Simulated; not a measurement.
**GaN: F on a N site**

Aim: put F on a N site into a supercell of GaN, relax it, and see where its spin, its levels and any extra charge sit.

The COD entry's cell or inner coordinates are ideal or old and differ from later refinements, so a difference from it is no clean test against experiment.

Program: an electronic-structure code. Level of theory: DFT PBE, scalar-relativistic, plane waves, PAW. These are calculated values, not measurements.

### 1 The structure to begin with

The structure is hexagonal, space group P6_3mc (No. 186). The conventional cell has a = 3.180 Å, b = 3.180 Å, c = 5.166 Å, α = 90.00°, β = 90.00°, γ = 120.00°. Ga (site symmetry 3m) is surrounded by 4 N at 1.94 to 1.95 Å. Around N (site symmetry 3m) lie 4 Ga at 1.94 to 1.95 Å.

Coordinates:

```cif
data_structure
_symmetry_space_group_name_H-M 'P 1'
_symmetry_Int_Tables_number 1
_cell_length_a 7.5515
_cell_length_b 7.5515
_cell_length_c 10.8489
_cell_angle_alpha 109.011
_cell_angle_beta 109.011
_cell_angle_gamma 93.669
_cell_volume 542.90
loop_
_atom_site_label
_atom_site_type_symbol
_atom_site_fract_x
_atom_site_fract_y
_atom_site_fract_z
_atom_site_occupancy
Ga1 Ga 0.83333 0.16667 0.00000 1
Ga2 Ga 0.33333 0.66667 0.00000 1
Ga3 Ga 0.16667 0.00000 0.16667 1
Ga4 Ga 0.66667 0.50000 0.16667 1
Ga5 Ga 0.50000 0.83333 0.33333 1
Ga6 Ga 0.00000 0.33333 0.33333 1
Ga7 Ga 0.83333 0.66667 0.50000 1
Ga8 Ga 0.33333 0.16667 0.50000 1
Ga9 Ga 0.16667 0.50000 0.66667 1
Ga10 Ga 0.66667 0.00000 0.66667 1
Ga11 Ga 0.50000 0.33333 0.83333 1
Ga12 Ga 0.00000 0.83333 0.83333 1
Ga13 Ga 0.41667 0.08333 0.00000 1
Ga14 Ga 0.91667 0.58333 0.00000 1
Ga15 Ga 0.75000 0.91667 0.16667 1
Ga16 Ga 0.25000 0.41667 0.16667 1
Ga17 Ga 0.08333 0.75000 0.33333 1
Ga18 Ga 0.58333 0.25000 0.33333 1
Ga19 Ga 0.41667 0.58333 0.50000 1
Ga20 Ga 0.91667 0.08333 0.50000 1
Ga21 Ga 0.75000 0.41667 0.66667 1
Ga22 Ga 0.25000 0.91667 0.66667 1
Ga23 Ga 0.08333 0.25000 0.83333 1
Ga24 Ga 0.58333 0.75000 0.83333 1
N1 N 0.02083 0.35417 0.00000 1
N2 N 0.52083 0.85417 0.00000 1
N3 N 0.35417 0.18750 0.16667 1
N4 N 0.85417 0.68750 0.16667 1
N5 N 0.68750 0.02083 0.33333 1
N6 N 0.18750 0.52083 0.33333 1
N7 N 0.02083 0.85417 0.50000 1
N8 N 0.52083 0.35417 0.50000 1
N9 N 0.35417 0.68750 0.66667 1
N10 N 0.85417 0.18750 0.66667 1
N11 N 0.68750 0.52083 0.83333 1
N12 N 0.18750 0.02083 0.83333 1
N13 N 0.60417 0.27083 0.00000 1
N14 N 0.10417 0.77083 0.00000 1
N15 N 0.93750 0.10417 0.16667 1
N16 N 0.43750 0.60417 0.16667 1
N17 N 0.27083 0.93750 0.33333 1
N18 N 0.77083 0.43750 0.33333 1
N19 N 0.60417 0.77083 0.50000 1
N20 N 0.10417 0.27083 0.50000 1
N21 N 0.93750 0.60417 0.66667 1
N22 N 0.43750 0.10417 0.66667 1
N23 N 0.27083 0.43750 0.83333 1
N24 N 0.77083 0.93750 0.83333 1
```

The runs take a perfect supercell of 48 atoms; the defect goes to fractional position (0.021, 0.354, 0.000).

### 2 The perfect supercell

input.yaml

```yaml
crystal:
  lattice:
    - [-4.77, 2.753961, 5.166]
    - [4.77, -2.753961, 5.166]
    - [4.77, 8.261882, -5.166]
  atoms:
    - { symbol: Ga, position: [0.833333, 0.166667, 0.0] }
    - { symbol: Ga, position: [0.333333, 0.666667, 0.0] }
    - { symbol: Ga, position: [0.166666, 0.0, 0.166667] }
    - { symbol: Ga, position: [0.666666, 0.5, 0.166667] }
    - { symbol: Ga, position: [0.5, 0.833334, 0.333333] }
    - { symbol: Ga, position: [0.0, 0.333334, 0.333333] }
    - { symbol: Ga, position: [0.833333, 0.666667, 0.5] }
    - { symbol: Ga, position: [0.333333, 0.166667, 0.5] }
    - { symbol: Ga, position: [0.166666, 0.5, 0.666667] }
    - { symbol: Ga, position: [0.666666, 0.0, 0.666667] }
    - { symbol: Ga, position: [0.5, 0.333334, 0.833333] }
    - { symbol: Ga, position: [0.0, 0.833334, 0.833333] }
    - { symbol: Ga, position: [0.416667, 0.083333, 0.0] }
    - { symbol: Ga, position: [0.916667, 0.583333, 0.0] }
    - { symbol: Ga, position: [0.75, 0.916666, 0.166667] }
    - { symbol: Ga, position: [0.25, 0.416666, 0.166667] }
    - { symbol: Ga, position: [0.083334, 0.75, 0.333333] }
    - { symbol: Ga, position: [0.583334, 0.25, 0.333333] }
    - { symbol: Ga, position: [0.416667, 0.583333, 0.5] }
    - { symbol: Ga, position: [0.916667, 0.083333, 0.5] }
    - { symbol: Ga, position: [0.75, 0.416666, 0.666667] }
    - { symbol: Ga, position: [0.25, 0.916666, 0.666667] }
    - { symbol: Ga, position: [0.083334, 0.25, 0.833333] }
    - { symbol: Ga, position: [0.583334, 0.75, 0.833333] }
    - { symbol: "N", position: [0.020833, 0.354167, 0.0] }
    - { symbol: "N", position: [0.520833, 0.854167, 0.0] }
    - { symbol: "N", position: [0.354166, 0.1875, 0.166667] }
    - { symbol: "N", position: [0.854166, 0.6875, 0.166667] }
    - { symbol: "N", position: [0.6875, 0.020834, 0.333333] }
    - { symbol: "N", position: [0.1875, 0.520834, 0.333333] }
    - { symbol: "N", position: [0.020833, 0.854167, 0.5] }
    - { symbol: "N", position: [0.520833, 0.354167, 0.5] }
    - { symbol: "N", position: [0.354166, 0.6875, 0.666667] }
    - { symbol: "N", position: [0.854166, 0.1875, 0.666667] }
    - { symbol: "N", position: [0.6875, 0.520834, 0.833333] }
    - { symbol: "N", position: [0.1875, 0.020834, 0.833333] }
    - { symbol: "N", position: [0.604167, 0.270833, 0.0] }
    - { symbol: "N", position: [0.104167, 0.770833, 0.0] }
    - { symbol: "N", position: [0.9375, 0.104166, 0.166667] }
    - { symbol: "N", position: [0.4375, 0.604166, 0.166667] }
    - { symbol: "N", position: [0.270834, 0.9375, 0.333333] }
    - { symbol: "N", position: [0.770834, 0.4375, 0.333333] }
    - { symbol: "N", position: [0.604167, 0.770833, 0.5] }
    - { symbol: "N", position: [0.104167, 0.270833, 0.5] }
    - { symbol: "N", position: [0.9375, 0.604166, 0.666667] }
    - { symbol: "N", position: [0.4375, 0.104166, 0.666667] }
    - { symbol: "N", position: [0.270834, 0.4375, 0.833333] }
    - { symbol: "N", position: [0.770834, 0.9375, 0.833333] }
basis:
  ecutwfc: 420
  fft_grid_basis: typed
kpoints:
  mp_grid: { grid: [2, 2, 2] }
hamiltonian:
  xc: pbe
  pseudopotentials: { kind: paw }
scf:
  occupations: { method: gaussian, width: 0.05 }
output:
  forces: true
  stress: false
  eigenvalues: true
  bader: false
  write_density: true
  volumetric_format: npy
```

The run is started by

```console
$ dft run input.yaml --threads 8 --pin off --max-ram 16384MiB --backend cpu --events-out ev --progress --plain --runs-dir out
```

Standard output, cut to the lines that bear on the results:

```text
Warning: the atoms were moved onto the symmetric positions of the space group found under crystal.symmetry.tolerance 1.0e-5 (fractional; no operation is sought that the atoms, as they stand in a round, miss by more than twice it, and no atom is moved by as much as it), and the run uses [...]
Warning: RAYON_NUM_THREADS=8 ignored (pool sized by the plan → 8); use --threads N
[...]
Pseudopotentials: kind: paw
Pseudopotential: Ga, paw, valence charge 13, recommended cutoff 420 eV (normal), Ga.paw
Pseudopotential: N, paw, valence charge 5, recommended cutoff 420 eV (normal), N.paw
Functional definition: PBE
[...]
Crystal: 48 atoms, lattice volume = 542.901 Å³
Basis set: ecut = 420 eV, 10589 PW (Γ), exchange–correlation on 108×108×150 points (8 copies of the dense FFT grid, shifted against one another)
[...]
SCF iter   1: F=—  HF=-100029.517957 eV  |F-HF|=—  |Δ(HF+E_count)|=         —  Δρ=8.18e-4  dr2=1.87e-3  ethr=1.77e-3  ⟨swp⟩=5.8  Hψ=4628  notcnv=0  defer=34
[...]
SCF iter   6: F=-100029.524318 eV  HF=-100029.524318 eV  |F-HF|=4.65e-8  |Δ(HF+E_count)|=   2.52e-6  Δρ=3.86e-6  dr2=5.75e-8  ethr=2.31e-11  ⟨swp⟩=7.4  Hψ=5428  notcnv=0
[...]
SCF converged after 6 iterations
Free energy (F): -100029.524318 eV
[...]
E sigma→0 (E₀):  -100029.524318 eV
Fermi energy:    10.835394 eV
[...]
--- Forces (eV/Å), atoms counted from 1 ---
  atom   1  Ga     0.00134697    -0.00077767    -0.13712263
  atom   2  Ga     0.00134697    -0.00077767    -0.13712263
  atom   3  Ga     0.00134697    -0.00077767    -0.13712263
  atom   4  Ga     0.00134697    -0.00077767    -0.13712263
  atom   5  Ga     0.00134697    -0.00077767    -0.13712263
  atom   6  Ga     0.00134697    -0.00077767    -0.13712263
  atom   7  Ga     0.00134697    -0.00077767    -0.13712263
  atom   8  Ga     0.00134697    -0.00077767    -0.13712263
[...]
--- Band table (eV; the first three rows and the last of 5) ---
[...]
```

Run time: 11 s. Hardware: 8 threads of Arm Neoverse N1, shared host; peak memory 3.4 GiB.

### 3 Relaxing the defect cell


input.yaml

```yaml
crystal:
  lattice:
    - [-4.77, 2.753961, 5.166]
    - [4.77, -2.753961, 5.166]
    - [4.77, 8.261882, -5.166]
  atoms:
    - { symbol: Ga, position: [0.826157103, 0.1606145853, -0.0021401697], spin: 0.5 }
    - { symbol: Ga, position: [0.333333, 0.666667, 0.0] }
    - { symbol: Ga, position: [0.166666, 0.0, 0.166667] }
    - { symbol: Ga, position: [0.666666, 0.5, 0.166667] }
    - { symbol: Ga, position: [0.5, 0.833334, 0.333333] }
    - { symbol: Ga, position: [0.0, 0.333334, 0.333333] }
    - { symbol: Ga, position: [0.833333, 0.666667, 0.5] }
    - { symbol: Ga, position: [0.333333, 0.166667, 0.5] }
    - { symbol: Ga, position: [0.166666, 0.5, 0.666667] }
    - { symbol: Ga, position: [0.666666, 0.0, 0.666667] }
    - { symbol: Ga, position: [0.5, 0.333334, 0.833333] }
    - { symbol: Ga, position: [0.0, 0.833334, 0.833333] }
    - { symbol: Ga, position: [0.416667, 0.083333, 0.0] }
    - { symbol: Ga, position: [0.9195432913, 0.592740075, 0.0039345059], spin: 0.5 }
    - { symbol: Ga, position: [0.75, 0.916666, 0.166667] }
    - { symbol: Ga, position: [0.2501846248, 0.4169572476, 0.1709944095], spin: 0.5 }
    - { symbol: Ga, position: [0.083334, 0.75, 0.333333] }
    - { symbol: Ga, position: [0.583334, 0.25, 0.333333] }
    - { symbol: Ga, position: [0.416667, 0.583333, 0.5] }
    - { symbol: Ga, position: [0.916667, 0.083333, 0.5] }
    - { symbol: Ga, position: [0.75, 0.416666, 0.666667] }
    - { symbol: Ga, position: [0.25, 0.916666, 0.666667] }
    - { symbol: Ga, position: [0.0868565379, 0.2532005267, 0.8325937816], spin: 0.5 }
    - { symbol: Ga, position: [0.583334, 0.75, 0.833333] }
    - { symbol: F, position: [0.0197235326, 0.3537085667, -0.000156267], spin: 0.5 }
    - { symbol: "N", position: [0.520833, 0.854167, 0.0] }
    - { symbol: "N", position: [0.3528667551, 0.1897243352, 0.1706348824] }
    - { symbol: "N", position: [0.8587958075, 0.6896889634, 0.1689485541] }
    - { symbol: "N", position: [0.6875, 0.020834, 0.333333] }
    - { symbol: "N", position: [0.1895512231, 0.523690647, 0.333573743] }
    - { symbol: "N", position: [0.020833, 0.854167, 0.5] }
    - { symbol: "N", position: [0.520833, 0.354167, 0.5] }
    - { symbol: "N", position: [0.354166, 0.6875, 0.666667] }
    - { symbol: "N", position: [0.8475835982, 0.1808452256, 0.6671253234] }
    - { symbol: "N", position: [0.686091523, 0.5212883243, 0.8340473402] }
    - { symbol: "N", position: [0.1868679452, 0.0244293495, 0.8322776943] }
    - { symbol: "N", position: [0.6028116375, 0.273926089, 0.0032196858] }
    - { symbol: "N", position: [0.0997731344, 0.7729694924, 0.0040798091] }
    - { symbol: "N", position: [0.9375478232, 0.1027937845, 0.1700181127] }
    - { symbol: "N", position: [0.4437236553, 0.6053339263, 0.1713394998] }
    - { symbol: "N", position: [0.270834, 0.9375, 0.333333] }
    - { symbol: "N", position: [0.770834, 0.4375, 0.333333] }
    - { symbol: "N", position: [0.604167, 0.770833, 0.5] }
    - { symbol: "N", position: [0.104167, 0.270833, 0.5] }
    - { symbol: "N", position: [0.9375, 0.604166, 0.666667] }
    - { symbol: "N", position: [0.4375, 0.104166, 0.666667] }
    - { symbol: "N", position: [0.2723156056, 0.4363397995, 0.830862087] }
    - { symbol: "N", position: [0.7740733962, 0.9411051825, 0.8328521866] }
magnetization:
  spin_polarized: true
basis:
  ecutwfc: 420
  fft_grid_basis: typed
kpoints:
  mp_grid: { grid: [2, 2, 2] }
hamiltonian:
  xc: pbe
  pseudopotentials: { kind: paw }
scf:
  occupations: { method: gaussian, width: 0.05 }
output:
  forces: true
  stress: false
  eigenvalues: false
  bader: false
  write_density: false
  volumetric_format: npy
  populations: true
relax:
  adjacent_minimum: "off"
  max_steps: 25
  f_tol: 0.05
```

The run is started by

```console
$ dft run input.yaml --threads 8 --pin off --max-ram 16384MiB --backend cpu --events-out ev --progress --plain --runs-dir out
```

Standard output:

```text
settings of this run that can trade accuracy for cost: output.eigenvalues: false. Do not mix this run's numbers with those of runs without the same settings; the input reference describes each key
Warning: RAYON_NUM_THREADS=8 ignored (pool sized by the plan → 8); use --threads N
Engine: dft, aarch64-unknown-linux-gnu
[... 2 set-up lines as earlier in the session ...]
Pseudopotential: F, paw, valence charge 7, recommended cutoff 420 eV (normal), F.paw
[... 2 set-up lines as earlier in the session ...]
  parameter kappa = 0.804
  parameter beta = 0.06672455060314922
  exchange = pbe_x(kappa = kappa, mu = beta*pi^2/3)
  correlation = pbe_c(beta = beta)
Crystal: 48 atoms, lattice volume = 542.901 Å³
Basis set: ecut = 420 eV, 10589 PW (Γ), exchange–correlation on 108×108×150 points (8 copies of the dense FFT grid, shifted against one another)
Bands: 267, of which v1, the nominal top of the filled ones, is band 217 counted from 1 (216 counted from 0)
Symmetry: 1 space group operations
Space group: P1 (ITA 1), of the structure as read, at distance tolerance 8.2e-5 Å
Magnetic group: BNS 1.1 (UNI 1), of the structure as read, at distance tolerance 8.2e-5 Å
k-points: 8
Non-local potential: Ga, projectors of the file, l = 0: 2, l = 1: 2, l = 2: 3, l = 3: 1
Non-local potential: F, projectors of the file, l = 0: 2, l = 1: 2, l = 2: 1
Non-local potential: N, projectors of the file, l = 0: 2, l = 1: 2, l = 2: 1
PAW form: soft (Blöchl's): semilocal exchange-correlation on the pseudo side does not see the compensation charge
PAW one-centre angular grid: Ga, 590 points (default); XC on 64 Gauss nodes
PAW one-centre angular grid: F, 110 points (default); XC on 64 Gauss nodes
PAW one-centre angular grid: N, 110 points (default); XC on 64 Gauss nodes
Initial density: superposition of atomic densities (chi_scale 0.1, normalization cell, long waves kept (reshape's long-wave potential 0.58 eV rms))
Starting moments: Σ|m| = 2.5 μB on 5 of 48 sites
Initial wavefunctions: pseudopotential atomic-orbital guess
Functional: x = pbe(κ = 0.804, μ = 0.2195149727645171), c = pbe(β = 0.06672455060314922)
SCF iter   1: F=—  HF=-100485.827460 eV  |F-HF|=—  |Δ(HF+E_count)|=         —  Δρ=8.49e-2 (↑8.49e-2 ↓8.15e-2)  dr2=1.84e2  dr2_m=2.23e0  M=0.245 μB ∫|m|=0.412 μB  β_m=0.30  ethr=3.10e-3  ⟨swp⟩=6.0  Hψ=14444  notcnv=0  defer=27
preconditioner: auto → Kerker (q_TF=auto, 2.628 Å⁻¹)  [metal: Δε(μ)=0.032 eV  Ē_g=17.103 eV  σ=0.050 eV  W_gap=0.34  n_scr=166 (ndim 8)  ℏωp=33.2 eV  f_vac=0.000  D(μ)=11.00/eV (n_scr^D=68)]
spin=Collinear: Kerker preconditioning applied to the charge; magnetization (m = ρ↑ − ρ↓) channel mixes plain (no charge-response kernel on spin).
SCF iter   2: F=—  HF=-100460.924935 eV  |F-HF|=—  |Δ(HF+E_count)|=    2.49e1  Δρ=4.05e-2 (↑3.79e-2 ↓4.05e-2)  dr2=5.13e1  dr2_m=1.17e0  M=0.144 μB ∫|m|=0.227 μB  β_m=0.30  ethr=3.10e-3  ⟨swp⟩=4.1  Hψ=9263  notcnv=0  defer=686
SCF iter   3: F=—  HF=-100453.182121 eV  |F-HF|=—  |Δ(HF+E_count)|=    7.74e0  Δρ=2.43e-2 (↑2.14e-2 ↓2.43e-2)  dr2=1.97e1  dr2_m=5.94e-1  M=0.161 μB ∫|m|=0.187 μB  β_m=0.30  ethr=3.10e-3  ⟨swp⟩=2.4  Hψ=5972  notcnv=0  defer=693
SCF iter   4: F=—  HF=-100450.195348 eV  |F-HF|=—  |Δ(HF+E_count)|=    2.99e0  Δρ=1.48e-2 (↑1.48e-2 ↓1.48e-2)  dr2=5.99e0  dr2_m=3.03e-1  M=0.020 μB ∫|m|=0.096 μB  β_m=0.30  ethr=3.10e-3  ⟨swp⟩=3.1  Hψ=5486  notcnv=0  defer=694
SCF iter   5: F=—  HF=-100449.090170 eV  |F-HF|=—  |Δ(HF+E_count)|=    1.11e0  Δρ=9.36e-3 (↑9.36e-3 ↓5.35e-3)  dr2=1.58e0  dr2_m=1.53e-1  M=0.061 μB ∫|m|=0.083 μB  β_m=0.30  ethr=1.38e-3  ⟨swp⟩=4.6  Hψ=8480  notcnv=0  defer=688
SCF iter   6: F=—  HF=-100448.976913 eV  |F-HF|=—  |Δ(HF+E_count)|=   1.13e-1  Δρ=7.35e-3 (↑7.35e-3 ↓4.97e-3)  dr2=5.80e-1  dr2_m=7.94e-2  M=0.007 μB ∫|m|=0.054 μB  β_m=0.30  ethr=3.63e-4  ⟨swp⟩=4.3  Hψ=5032  notcnv=0  defer=688
[... 116 lines left out ...]
    - { symbol: Ga, position: [0.42061143867456063, 0.5853278444975016, 0.5026038425184931] }
    - { symbol: Ga, position: [0.9164532083407967, 0.08309559980201586, 0.4945855297744335] }
    - { symbol: Ga, position: [0.7539135006918513, 0.41816100984874377, 0.6712148786808764] }
    - { symbol: Ga, position: [0.25515390028831675, 0.9158424329606063, 0.6684266088220243] }
    - { symbol: Ga, position: [0.09042160216462883, 0.24014039225826464, 0.8149089079098717] }
    - { symbol: Ga, position: [0.582168838210719, 0.7379360359575596, 0.8339292105499223] }
    - { symbol: F, position: [-0.08722249109097469, 0.2761196330040523, -0.08293594126498466] }
    - { symbol: N, position: [0.523822796644161, 0.8606904694248956, 0.0010780011369277143] }
    - { symbol: N, position: [0.34835190193588383, 0.2037290404155283, 0.16944361827203483] }
    - { symbol: N, position: [0.8584286389524652, 0.6926298908534531, 0.17268242314125382] }
    - { symbol: N, position: [0.6857193702646553, 0.02785311511929861, 0.3331881238693774] }
    - { symbol: N, position: [0.19326139986336383, 0.5281874574177535, 0.34044174500318314] }
    - { symbol: N, position: [0.025141559386909595, 0.8590551366767798, 0.5037232001777752] }
    - { symbol: N, position: [0.5259520818487073, 0.35881451833726496, 0.5049542818792004] }
    - { symbol: N, position: [0.35699943302244463, 0.6874781137606056, 0.668993066101417] }
    - { symbol: N, position: [0.8555878985605312, 0.1852671414121331, 0.6589378166108528] }
    - { symbol: N, position: [0.7031869085709533, 0.5228850146796316, 0.8441645110504752] }
    - { symbol: N, position: [0.1872151161533963, 0.020774461192584137, 0.8336432978373451] }
    - { symbol: N, position: [0.600657972497374, 0.2715225289427411, 0.004677425711867245] }
    - { symbol: N, position: [0.11305229992410826, 0.7815073391536282, 0.0036242428345574507] }
    - { symbol: N, position: [0.9391079477979738, 0.10584176390051364, 0.1705463215282472] }
    - { symbol: N, position: [0.4499428213007617, 0.6145546198686783, 0.17164816119557522] }
    - { symbol: N, position: [0.27460569689801895, 0.942974539902573, 0.3363218231750542] }
    - { symbol: N, position: [0.7751120844633423, 0.4408824065080392, 0.33686835125626197] }
    - { symbol: N, position: [0.6082272861511188, 0.7740760324128921, 0.5022291291453151] }
    - { symbol: N, position: [0.10845963142319186, 0.2727599859681275, 0.5007193437860696] }
    - { symbol: N, position: [0.9410004156561649, 0.6054709196880605, 0.6685124150160028] }
    - { symbol: N, position: [0.4435045645993199, 0.10741492954595012, 0.6707860633947877] }
    - { symbol: N, position: [0.27752372237976614, 0.4419066325689326, 0.8357805971106971] }
    - { symbol: N, position: [0.7653404930734895, 0.9234844058476555, 0.8299743503694862] }
--- Löwdin populations: 48 sites ---
  site symbol       q [e]    m [muB]
     0     Ga     12.1502    -0.0000
     1     Ga     12.2331     0.0000
     2     Ga     12.2244     0.0000
     3     Ga     12.2212    -0.0000
     4     Ga     12.2234     0.0000
     5     Ga     12.2187     0.0000
     6     Ga     12.2223    -0.0000
     7     Ga     12.2255     0.0000
     8     Ga     12.2242    -0.0000
     9     Ga     12.2144     0.0000
    10     Ga     12.2248    -0.0000
    11     Ga     12.2192     0.0000
    12     Ga     12.2237    -0.0000
    13     Ga     12.3802     0.0000
    14     Ga     12.2262    -0.0000
    15     Ga     12.5472    -0.0000
    16     Ga     12.2276    -0.0000
    17     Ga     12.2235    -0.0000
    18     Ga     12.2274    -0.0000
    19     Ga     12.2290    -0.0000
    20     Ga     12.2259    -0.0000
    21     Ga     12.2225    -0.0000
    22     Ga     12.1812    -0.0000
    23     Ga     12.2321     0.0000
    24      F      7.3805    -0.0000
    25      N      5.7450    -0.0000
    26      N      5.7201    -0.0000
    27      N      5.7341     0.0000
    28      N      5.7412    -0.0000
    29      N      5.7334    -0.0000
    30      N      5.7391    -0.0000
    31      N      5.7389     0.0000
    32      N      5.7409    -0.0000
    33      N      5.7368     0.0000
    34      N      5.7256    -0.0000
    35      N      5.7383    -0.0000
    36      N      5.7445    -0.0000
    37      N      5.7374     0.0000
    38      N      5.7364    -0.0000
    39      N      5.7398    -0.0000
    40      N      5.7380    -0.0000
    41      N      5.7409     0.0000
    42      N      5.7388     0.0000
    43      N      5.7408     0.0000
    44      N      5.7399    -0.0000
    45      N      5.7375     0.0000
    46      N      5.7307    -0.0000
    47      N      5.7450    -0.0000
  spilling = 0.002094 (of n_electrons = 434.000000)
settings of this run that can trade accuracy for cost: output.eigenvalues: false. Do not mix this run's numbers with those of runs without the same settings; the input reference describes each key
```

It took 7.6 min on 8 threads of Arm Neoverse N1, shared host; peak memory 5.7 GiB.

| step | energy from step 1 (eV) | largest force component (eV/Å) |
| --- | --- | --- |
| 1 | 0.000 | 1.788 |
| 2 | -0.554 | 0.855 |
| 3 | -0.893 | 1.037 |
| 4 | -1.155 | 0.808 |
| 5 | -1.351 | 0.559 |
| 6 | -1.522 | 0.381 |
| 7 | -1.632 | 0.343 |
| 8 | -1.687 | 0.247 |
| 9 | -1.712 | 0.089 |
| 10 | -1.716 | 0.033 |

(Continued in part 2 of 4.)
